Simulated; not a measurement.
YCl:

```
CELL_PARAMETERS angstrom
1.87615 1.08320 9.17500
-1.87615 1.08320 9.17500
0.00000 -2.16639 9.17500
ATOMIC_POSITIONS crystal
Y 0.78317 0.78317 0.78317
Y 0.21683 0.21683 0.21683
Cl 0.61170 0.61170 0.61170
Cl 0.38830 0.38830 0.38830
```

A run of the program on this cell left the log below. Logs are shortened: lines on timing, memory, paths and dates and some standing lists are left out, and cuts for length are marked.

```text
Warning: RAYON_NUM_THREADS=2 ignored (pool sized by the plan → 2); use --threads N
basis.fft_grid_basis auto: the FFT boxes are laid along the combinations [[1, 0, -1], [0, 1, -1], [0, 0, 1]] of the cell's own vectors, 3.752, 3.752 and 9.427 Å long. The dense box has 27×27×64 points. Along the cell's own vectors, as sized, it would have 64×64×64, 5.62 times as many. Of the 12 symmetry operations that the crystal satisfies within crystal.symmetry.tolerance (time reversal apart; of a slab, those that keep its plane) the dense box along the cell's own vectors carries 12, and the one as laid loses 8 of those. basis.fft_grid_basis: typed keeps the cell's own vectors: state it where this run's energies or levels are differenced outside the engine with another run's, or held beside a run that keeps those vectors.
scf.n_extra_bands = 10 over 18 filled bands (N_el = 36.0): the run solves 28 bands
Engine: dft, aarch64-unknown-linux-gnu
Pseudopotentials: kind: paw
Pseudopotential: Y, paw, valence charge 11, recommended cutoff 420 eV (normal), Y.paw
Pseudopotential: Cl, paw, valence charge 7, recommended cutoff 420 eV (normal), Cl.paw
Functional definition: PBEsol
  exchange = pbesol_x
  correlation = pbesol_c
Crystal: 4 atoms, lattice volume = 111.875 Å³
Basis set: ecut = 420 eV, 2197 PW (Γ), FFT grids on a1−a3, a2−a3, a3, exchange–correlation on 54×54×128 points (8 copies of the dense FFT grid, shifted against one another)
Bands: 28, of which v1, the nominal top of the filled ones, is band 18 counted from 1 (17 counted from 0)
Symmetry: 12 space group operations
Space group: R-3m (ITA 166), of the structure as read, at distance tolerance 4.8e-5 Å
k-points: 65 of 512
Non-local potential: Y, projectors of the file, l = 0: 3, l = 1: 2, l = 2: 2, l = 3: 1
Non-local potential: Cl, projectors of the file, l = 0: 2, l = 1: 2, l = 2: 2
PAW form: soft (Blöchl's): semilocal exchange-correlation on the pseudo side does not see the compensation charge
PAW frozen core: Y, regenerated for the run's functional, and the local potential with it (the file was generated under x = pbe(κ = 0.804, μ = 0.2195149727645171), c = pbe(β = 0.06672455060314922))
PAW frozen core: Cl, regenerated for the run's functional, and the local potential with it (the file was generated under x = pbe(κ = 0.804, μ = 0.2195149727645171), c = pbe(β = 0.06672455060314922))
PAW one-centre angular grid: Y, 590 points (default); XC on 64 Gauss nodes
PAW one-centre angular grid: Cl, 110 points (default); XC on 64 Gauss nodes
[... 15 lines left out ...]
SCF converged after 8 iterations
Free energy (F): -9717.693579 eV
Harris-Foulkes:  -9717.693579 eV  (|F-HF|=1.13e-8)
Internal energy: -9717.618538 eV  (E = F + TS)
E sigma→0 (E₀):  -9717.656059 eV
Entropy (-TS):   -0.075041 eV (-18.760 meV/atom)
Fermi energy:    7.441889 eV
--- Per-component energies (eV) ---
  E_band       = -302.770246
  E_kinetic    = 931.717545
  E_local      = -1930.374043  (includes V_loc(G=0)·N_el)
  E_nonlocal   = 160.468813
  E_hartree    = 639.068103
  E_xc         = -555.363928
  E_vxc        = -639.061031  (∫ρ·V_xc dr)
  E_paw        = -6830.354352  (= ΣΔE_a)
  E_vpaw       = -103.656956  (= ΣTr[D̂ρ^β])
  E_aug_tail   = 0.000193  (compensation charges beyond the density's cutoff)
  E_ewald      = -2133.235279
  E_core_change = 0.454410  (= ΣΔE_core)
  E_smearing   = -0.075041  (= −TS)
  E_closure    = 0.000000  (closes the sum)
  Σ components = -9717.693579   (vs F -9717.693579, Δ=0.00e0)
--- Forces (eV/Å), atoms counted from 1 ---
  atom   1  Y      0.00000000     0.00000000    -0.14646983
  atom   2  Y      0.00000000    -0.00000000     0.14646983
  atom   3  Cl     0.00000000     0.00000000    -0.03640866
  atom   4  Cl     0.00000000    -0.00000000     0.03640866
  max |Σ_I F_I| component: 6.94e-18 eV/Å
--- Stress (GPa, compression-positive) ---
       -1.311133       0.000000       0.000000
        0.000000      -1.311133      -0.000000
        0.000000      -0.000000       0.751512
  P = ⅓ Tr σ = -0.6236 GPa (-6.236 kbar)
--- Band table (eV; the first three rows and the last of 65) ---
  k-point 0: bands = ["-35.2773", "-35.2368", "-15.5066", "-15.2125", "-15.1771", "-15.1771", "-15.1226", "-15.1226", "-9.1621", "-8.9598", "1.5041", "2.5168", "3.1538", "3.1538", "3.2703", "3.2703", "5.3942", "7.4960", "9.1712", "9.1712", "9.4353", "9.7265", "9.7265", "10.3458", "10.3458", "10.6746", "11.2005", "11.5998"]
  k-point 1: bands = ["-35.2721", "-35.2344", "-15.4841", "-15.2787", "-15.1908", "-15.1804", "-15.1528", "-15.1303", "-9.1169", "-8.9340", "1.6432", "2.5727", "2.8855", "2.9327", "3.1032", "3.2383", "5.6553", "7.4260", "8.7082", "9.2576", "9.4834", "9.8173", "9.9194", "10.1987", "10.5405", "10.8583", "11.4376", "11.7477"]
  k-point 2: bands = ["-35.2591", "-35.2289", "-15.4383", "-15.3911", "-15.2978", "-15.2228", "-15.1499", "-15.1491", "-9.0093", "-8.8742", "1.8983", "2.2647", "2.3960", "2.7495", "2.9907", "3.1464", "6.0820", "7.3468", "7.9953", "9.1473", "9.5302", "10.2188", "10.5006", "10.5691", "11.0243", "11.2251", "12.0206", "12.5476"]
  k-point 64: bands = ["-35.2773", "-35.2368", "-15.5054", "-15.2140", "-15.1771", "-15.1771", "-15.1226", "-15.1226", "-9.1390", "-8.9835", "1.6810", "2.2260", "3.1814", "3.1814", "3.2416", "3.2416", "5.7818", "7.1898", "9.1336", "9.1336", "9.3203", "9.7808", "9.7808", "10.3210", "10.3210", "10.4068", "11.6595", "11.6595"]
```

Q: What input gives this log?

A: Band structure with PBEsol, no spin polarisation. The files as run (others can give the same):

input.yaml
```yaml
crystal:
  lattice:
    - [1.87615, 1.0831957075, 9.175]
    - [-1.87615, 1.0831957075, 9.175]
    - [0.0, -2.1663914151, 9.175]
  atoms:
    - { symbol: "Y", position: [0.78317, 0.78317, 0.78317] }
    - { symbol: "Y", position: [0.21683, 0.21683, 0.21683] }
    - { symbol: Cl, position: [0.6117, 0.6117, 0.6117] }
    - { symbol: Cl, position: [0.3883, 0.3883, 0.3883] }
hamiltonian:
  xc: pbesol
  pseudopotentials: { kind: paw }
kpoints:
  mp_grid: { grid: [8, 8, 8] }
  band_path:
    path:
      - [[0.0, 0.0, 0.0], [0.5, 0.0, 0.0], [0.5, 0.1759586935, -0.1759586935]]
      - [[0.8240413065, 0.5, 0.1759586935], [0.5, 0.5, 0.5], [0.0, 0.0, 0.0], [0.3379793468, 0.0, -0.3379793468]]
      - [[0.6620206532, 0.3379793468, 0.0], [0.5, 0.5, 0.0], [0.6620206532, 0.6620206532, 0.1759586935], [0.5, 0.5, 0.5]]
      - [[0.5, 0.0, 0.0], [0.8240413065, 0.3379793468, 0.3379793468]]
    npoints: 14
scf:
  occupations: { method: fermi_dirac, width: 0.05 }
  n_extra_bands: 10
output:
  forces: true
  stress: true
  eigenvalues: true
  fatbands: true
```

Potentials or basis: built-in PAW.
Launch:
```console
$ dft run input.yaml --threads 2 --pin off --max-ram 5632MiB --backend cpu --events-out ev --progress --plain --runs-dir out
```

Caveat: the PAW data sets come from PBE, with cores solved anew for the run's functional, which leaves a small shift of forces and pressure.
